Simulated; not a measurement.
# H2BrO (doublet): wave-function methods side by side at distance Br1–H2 along a hydrogen transfer = 1.616 Å, cc-pVDZ

Aim: climb from Hartree-Fock through coupled cluster and multireference methods for H2BrO (doublet) at one geometry and basis, and see what each rung misses.

Method: cc-pVDZ, core rule «outside noble gas», up to 15 orbitals frozen; program: unnamed code, Gaussian basis.

To be run: UHF; CCSD(T) on ROHF; CCSD(T) on UHF; BCCD(T) on ROHF; CISD; CCSDT(Q) on ROHF; CCSDT(Q) on UHF; CASSCF and MRCISD+Q, 3 electrons in 3 orbitals; CASSCF and NEVPT2, 3 electrons in 3 orbitals; CASSCF and MRCISD+Q, 15 electrons in 10 orbitals; CASSCF and NEVPT2, 15 electrons in 10 orbitals.

13 further runs of the same task are left out: 6 for a known fault of the program, 6 that didn't finish, 1 set aside as unsound or not needed.

## (1) What is computed

The geometry derives from fragments relaxed apart (PBE0/def2-TZVP) and kept rigid, so it is no stationary point. A hydrogen atom is moved between rigid fragments. No spin-orbit coupling is included. The filled d shell of Br may be among the frozen orbitals whatever the setting's name suggests; the logs give the count.

4 atoms, charge 0, spin multiplicity 2.

Atoms are counted from 1 here; the program's logs count them from 0.

Bond lengths: Br1–H2 1.616 Å, O3–H4 0.973 Å.

In the tables R marks a restricted open-shell determinant and U an unrestricted one; 'pair' is the active space of 3 electrons in 3 orbitals; 'valence' is the active space of 15 electrons in 10 orbitals; energies count from the table's Hartree-Fock row.

## (2) UHF

Input file in.yaml:

```yaml
crystal:
  periodic: [false, false, false]
  atoms:
    - {symbol: Br, position_ang: [-2.014965, 0.234988, 0.000000]}
    - {symbol: H, position_ang: [-0.398965, 0.234988, 0.000000]}
    - {symbol: O, position_ang: [1.081035, 0.234988, 0.000000]}
    - {symbol: H, position_ang: [1.332894, -0.704963, 0.000000]}
basis:
  gaussian: {orbitals: cc-pVDZ}
magnetization: {spin_polarized: true, initial_magnetization: 1}
hamiltonian: {xc: hf}
output: {orbitals: {seedname: orbitals}}
```

Started as:

```
> dft run in.yaml --threads 1 --pin off --events-out ev --progress --plain --max-ram 2393MiB
```

The program printed:

```text
Functional definition: HF
  name "HF"
  cite "Fock, Z. Phys. 61, 126 (1930) doi:10.1007/BF01340294"
  parent pbe
  exchange = exact_x
  correlation = 0
531 factors; integrals over basis functions are off by at most 1.6e-3 eV
mean field evaluation 1: about -72058.8142 eV, gradient 3.0e1 eV
mean field evaluation 2: about -72058.8249 eV, gradient 3.0e1 eV
mean field evaluation 4: about -72062.4664 eV, gradient 2.3e0 eV
mean field evaluation 8: about -72062.4988 eV, gradient 5.2e-1 eV
mean field evaluation 16: about -72065.2020 eV, gradient 1.1e-1 eV
mean field evaluation 32: about -72065.0779 eV, gradient 3.0e-1 eV
mean field evaluation 64: about -72065.0018 eV, gradient 3.5e-1 eV
mean field evaluation 96: about -72057.5981 eV, gradient 2.1e1 eV
mean field evaluation 128: about -72062.5008 eV, gradient 1.7e-3 eV
mean field -72065.20212992 eV, -2648.3473307260 hartree, gradient 1.1e-5 eV, S^2 0.756694; 4 other end points of the search recorded, 0 dependent functions left out
reference -72065.20212992 eV, -2648.3473307260 hartree; 23, 22 occupied and 28, 29 virtual orbitals, 531 factors
Total energy: -72065.20212992 eV, -2648.3473307260 hartree
```

It took 2.8 s on 1 thread of Arm Neoverse V1, shared host.

From the report: ⟨S²⟩ of the determinant 0.757 (pure doublet: 0.75).

## (3) CCSD(T) on ROHF

in.yaml, as its differences from that of step 2:

```diff
@@ -9,4 +9,3 @@
   gaussian: {orbitals: cc-pVDZ}
-magnetization: {spin_polarized: true, initial_magnetization: 1}
-hamiltonian: {xc: hf}
-output: {orbitals: {seedname: orbitals}}
+magnetization: {spin_polarized: false, initial_magnetization: 1}
+correlation: {method: ccsd_t, electrons: outside_noble_gas}
```

Same command.

The program printed, shortened:

```text
Functional definition: HF
  name "HF"
  cite "Fock, Z. Phys. 61, 126 (1930) doi:10.1007/BF01340294"
  parent pbe
[...]
531 factors; integrals over basis functions are off by at most 1.6e-3 eV
[...]
mean field -72065.08751039 eV, -2648.3431185362 hartree, gradient 1.9e-6 eV, S^2 0.750000; 11 other end points of the search recorded, 0 dependent functions left out
[...]
determinant -72065.08751039 eV, -2648.3431185362 hartree, with singles and doubles -72073.66536269 eV, -2648.6583487937 hartree
determinant -72064.81725776 eV, -2648.3331869353 hartree, with singles and doubles -72073.62435921 eV, -2648.6568419437 hartree
determinant -72062.62405903 eV, -2648.2525883685 hartree, with singles and doubles -72071.94329508 eV, -2648.5950639765 hartree
determinant -72062.59918685 eV, -2648.2516743327 hartree, with singles and doubles -72071.91344493 eV, -2648.5939670038 hartree
determinant -72065.08751039 eV, -2648.3431185362 hartree, with singles and doubles -72073.66760768 eV, -2648.6584312958 hartree
determinant -72064.81725776 eV, -2648.3331869353 hartree, with singles and doubles -72073.62863262 eV, -2648.6569989885 hartree
15 core orbitals not correlated: weight in the atoms' cores, before any rotation towards them, 1.000 or more for the frozen orbitals, at most 0.000 for the correlated occupied ones
reference -72065.08751039 eV, -2648.3431185362 hartree; 8, 7 occupied and 28, 29 virtual orbitals, 531 factors
second order -7.75094508 eV of doubles, -0.07796901 eV of singles
cycle   1  -8.58009884 eV  change   -1.6e-6 eV  update   1.8e-6
perturbative correction -0.13763987 eV, -0.0050581720 hartree
Total energy: -72073.80524911 eV, -2648.6634895248 hartree
```

Run time: 10 s. Hardware: 1 thread of Arm Neoverse V1, shared host.

From the report: correlation -8.7177 eV; T1 0.014; largest double amplitude 0.06.

## (4) CCSD(T) on UHF

in.yaml, as its differences from that of step 3:

```diff
@@ -9,3 +9,3 @@
   gaussian: {orbitals: cc-pVDZ}
-magnetization: {spin_polarized: false, initial_magnetization: 1}
+magnetization: {spin_polarized: true, initial_magnetization: 1}
 correlation: {method: ccsd_t, electrons: outside_noble_gas}
```

Same command.

The program printed, shortened:

```text
Functional definition: HF
  name "HF"
  cite "Fock, Z. Phys. 61, 126 (1930) doi:10.1007/BF01340294"
  parent pbe
[...]
531 factors; integrals over basis functions are off by at most 1.6e-3 eV
[...]
mean field -72065.20212992 eV, -2648.3473307260 hartree, gradient 2.9e-6 eV, S^2 0.756694; 10 other end points of the search recorded, 0 dependent functions left out
determinant -72065.20212992 eV, -2648.3473307260 hartree, with singles and doubles -72073.66682518 eV, -2648.6584025392 hartree
determinant -72065.00614204 eV, -2648.3401283044 hartree, with singles and doubles -72073.63069806 eV, -2648.6570748923 hartree
determinant -72062.50079244 eV, -2648.2480584047 hartree, with singles and doubles -72072.35885527 eV, -2648.6103355317 hartree
determinant -72065.20212992 eV, -2648.3473307260 hartree, with singles and doubles -72073.66902510 eV, -2648.6584833848 hartree
determinant -72065.00614204 eV, -2648.3401283044 hartree, with singles and doubles -72073.63511886 eV, -2648.6572373537 hartree
15 core orbitals not correlated: weight in the atoms' cores, before any rotation towards them, 1.000 or more for the frozen orbitals, at most 0.000 for the correlated occupied ones
reference -72065.20212992 eV, -2648.3473307260 hartree; 8, 7 occupied and 28, 29 virtual orbitals, 531 factors
second order -7.71463388 eV of doubles, -0.00000000 eV of singles
cycle   1  -8.46689677 eV  change   -1.6e-6 eV  update   1.8e-6
perturbative correction -0.13680137 eV, -0.0050273576 hartree
Total energy: -72073.80582806 eV, -2648.6635108009 hartree
```

It took 15 s on 1 thread of Arm Neoverse V1, shared host.

From the report: ⟨S²⟩ of the determinant 0.757 (pure doublet: 0.75); correlation -8.6037 eV; T1 0.011; largest double amplitude 0.06.

## (5) BCCD(T) on ROHF

in.yaml, as its differences from that of step 4:

```diff
@@ -9,3 +9,3 @@
   gaussian: {orbitals: cc-pVDZ}
-magnetization: {spin_polarized: true, initial_magnetization: 1}
-correlation: {method: ccsd_t, electrons: outside_noble_gas}
+magnetization: {spin_polarized: false, initial_magnetization: 1}
+correlation: {method: bccd_t, electrons: outside_noble_gas}
```

Same command.

The program printed, shortened:

```text
Functional definition: HF
  name "HF"
  cite "Fock, Z. Phys. 61, 126 (1930) doi:10.1007/BF01340294"
  parent pbe
[...]
531 factors; integrals over basis functions are off by at most 1.6e-3 eV
[...]
mean field -72065.08751039 eV, -2648.3431185362 hartree, gradient 1.9e-6 eV, S^2 0.750000; 11 other end points of the search recorded, 0 dependent functions left out
[...]
determinant -72065.08751039 eV, -2648.3431185362 hartree, with singles and doubles -72073.66536269 eV, -2648.6583487937 hartree
determinant -72064.81725776 eV, -2648.3331869353 hartree, with singles and doubles -72073.62435921 eV, -2648.6568419437 hartree
determinant -72062.62405903 eV, -2648.2525883685 hartree, with singles and doubles -72071.94329508 eV, -2648.5950639765 hartree
determinant -72062.59918685 eV, -2648.2516743327 hartree, with singles and doubles -72071.91344493 eV, -2648.5939670038 hartree
determinant -72065.08751039 eV, -2648.3431185362 hartree, with singles and doubles -72073.66760768 eV, -2648.6584312958 hartree
determinant -72064.81725776 eV, -2648.3331869353 hartree, with singles and doubles -72073.62863262 eV, -2648.6569989885 hartree
15 core orbitals not correlated: weight in the atoms' cores, before any rotation towards them, 1.000 or more for the frozen orbitals, at most 0.000 for the correlated occupied ones
reference -72065.08751039 eV, -2648.3431185362 hartree; 8, 7 occupied and 28, 29 virtual orbitals, 531 factors
second order -7.75094508 eV of doubles, -0.07796901 eV of singles
cycle   1  -8.57430114 eV  change    5.8e-3 eV  update   3.6e-3
[...]
cycle   8  -8.57311369 eV  change    1.1e-6 eV  update   5.7e-6
perturbative correction -0.14490409 eV, -0.0053251271 hartree
Total energy: -72073.80552817 eV, -2648.6634997803 hartree
```

It took 11 s on 1 thread of Arm Neoverse V1, shared host.

From the report: correlation -8.7180 eV; largest double amplitude 0.06.

## (6) CISD

in.yaml, as its differences from that of step 5:

```diff
@@ -10,2 +10,2 @@
 magnetization: {spin_polarized: false, initial_magnetization: 1}
-correlation: {method: bccd_t, electrons: outside_noble_gas}
+correlation: {active_space: {ras: {orbitals: [7, 1, 28], electrons: 15, max_holes: 2, max_particles: 2}, fixed_orbitals: true}}
```

The command is unchanged.

The program printed, shortened:

```text
Functional definition: HF
  name "HF"
  cite "Fock, Z. Phys. 61, 126 (1930) doi:10.1007/BF01340294"
  parent pbe
[...]
531 factors; integrals over basis functions are off by at most 1.6e-3 eV
[...]
mean field -72065.08751039 eV, -2648.3431185362 hartree, gradient 1.9e-6 eV, S^2 0.750000; 10 other end points of the search recorded, 0 dependent functions left out
reference -72065.08751039 eV, -2648.3431185362 hartree; 23, 22 occupied and 28, 29 virtual orbitals, 531 factors
state -72072.99716575 eV, -2648.6337930094 hartree
Total energy: -72072.99716575 eV, -2648.6337930094 hartree
```

It took 7.5 s on 1 thread of Arm Neoverse V1, shared host.

From the report: 53,066 determinants.

## (7) CCSDT(Q) on ROHF

in.yaml, as its differences from that of step 6:

```diff
@@ -10,2 +10,2 @@
 magnetization: {spin_polarized: false, initial_magnetization: 1}
-correlation: {active_space: {ras: {orbitals: [7, 1, 28], electrons: 15, max_holes: 2, max_particles: 2}, fixed_orbitals: true}}
+correlation: {method: ccsdt_q, electrons: outside_noble_gas}
```

The command is unchanged.

The program printed, shortened:

```text
Functional definition: HF
  name "HF"
  cite "Fock, Z. Phys. 61, 126 (1930) doi:10.1007/BF01340294"
  parent pbe
[...]
909 factors; integrals over basis functions are off by at most 1.9e-7 eV
[...]
mean field -72065.08755441 eV, -2648.3431201538 hartree, gradient 1.8e-6 eV, S^2 0.750000; 11 other end points of the search recorded, 0 dependent functions left out
[...]
determinant -72065.08755441 eV, -2648.3431201538 hartree, with singles and doubles -72073.66541306 eV, -2648.6583506448 hartree
determinant -72064.81731252 eV, -2648.3331889474 hartree, with singles and doubles -72073.62442058 eV, -2648.6568441989 hartree
determinant -72062.62410917 eV, -2648.2525902111 hartree, with singles and doubles -72071.94335296 eV, -2648.5950661036 hartree
determinant -72062.59923729 eV, -2648.2516761863 hartree, with singles and doubles -72071.91349900 eV, -2648.5939689906 hartree
determinant -72065.08755441 eV, -2648.3431201538 hartree, with singles and doubles -72073.66765789 eV, -2648.6584331408 hartree
determinant -72064.81731252 eV, -2648.3331889474 hartree, with singles and doubles -72073.62869403 eV, -2648.6570012455 hartree
[...]
15 core orbitals not correlated: weight in the atoms' cores, before any rotation towards them, 1.000 or more for the frozen orbitals, at most 0.000 for the correlated occupied ones
reference -72065.08755441 eV, -2648.3431201538 hartree; 8, 7 occupied and 28, 29 virtual orbitals, 909 factors
second order -7.75097378 eV of doubles, -0.07796886 eV of singles
cycle   1  -8.37387927 eV  change   -5.4e-1 eV  update   5.8e-2
[...]
cycle  22  -8.73338879 eV  change   -7.0e-7 eV  update   4.8e-7
perturbative correction -0.01570165 eV, -0.0005770250 hartree
Total energy: -72073.83664485 eV, -2648.6646432972 hartree
```

Run time: 58 s. Hardware: 1 thread of Arm Neoverse V1, shared host; peak memory 0.76 GiB.

From the report: correlation -8.7491 eV; T1 0.016; largest double amplitude 0.07.

## (8) CCSDT(Q) on UHF

in.yaml, as its differences from that of step 7:

```diff
@@ -9,3 +9,3 @@
   gaussian: {orbitals: cc-pVDZ}
-magnetization: {spin_polarized: false, initial_magnetization: 1}
+magnetization: {spin_polarized: true, initial_magnetization: 1}
 correlation: {method: ccsdt_q, electrons: outside_noble_gas}
```

The command is unchanged.

The program printed, shortened:

```text
Functional definition: HF
  name "HF"
  cite "Fock, Z. Phys. 61, 126 (1930) doi:10.1007/BF01340294"
  parent pbe
[...]
909 factors; integrals over basis functions are off by at most 1.9e-7 eV
[...]
mean field -72065.20217377 eV, -2648.3473323377 hartree, gradient 1.4e-6 eV, S^2 0.756694; 10 other end points of the search recorded, 0 dependent functions left out
determinant -72065.20217377 eV, -2648.3473323377 hartree, with singles and doubles -72073.66687543 eV, -2648.6584043859 hartree
determinant -72065.00619706 eV, -2648.3401303265 hartree, with singles and doubles -72073.63075898 eV, -2648.6570771310 hartree
determinant -72062.50083944 eV, -2648.2480601319 hartree, with singles and doubles -72072.35890758 eV, -2648.6103374542 hartree
determinant -72065.20217377 eV, -2648.3473323377 hartree, with singles and doubles -72073.66907541 eV, -2648.6584852338 hartree
determinant -72065.00619706 eV, -2648.3401303265 hartree, with singles and doubles -72073.63517998 eV, -2648.6572395997 hartree
15 core orbitals not correlated: weight in the atoms' cores, before any rotation towards them, 1.000 or more for the frozen orbitals, at most 0.000 for the correlated occupied ones
reference -72065.20217377 eV, -2648.3473323377 hartree; 8, 7 occupied and 28, 29 virtual orbitals, 909 factors
second order -7.71466240 eV of doubles, -0.00000000 eV of singles
cycle   1  -8.25792612 eV  change   -5.4e-1 eV  update   5.8e-2
[...]
cycle  22  -8.61945012 eV  change   -7.1e-7 eV  update   4.7e-7
perturbative correction -0.01613153 eV, -0.0005928228 hartree
Total energy: -72073.83775542 eV, -2648.6646841099 hartree
```

It took 57 s on 1 thread of Arm Neoverse V1, shared host; peak memory 0.55 GiB.

From the report: ⟨S²⟩ of the determinant 0.757 (pure doublet: 0.75); correlation -8.6356 eV; T1 0.014; largest double amplitude 0.07.

[end of part 1 of 2]
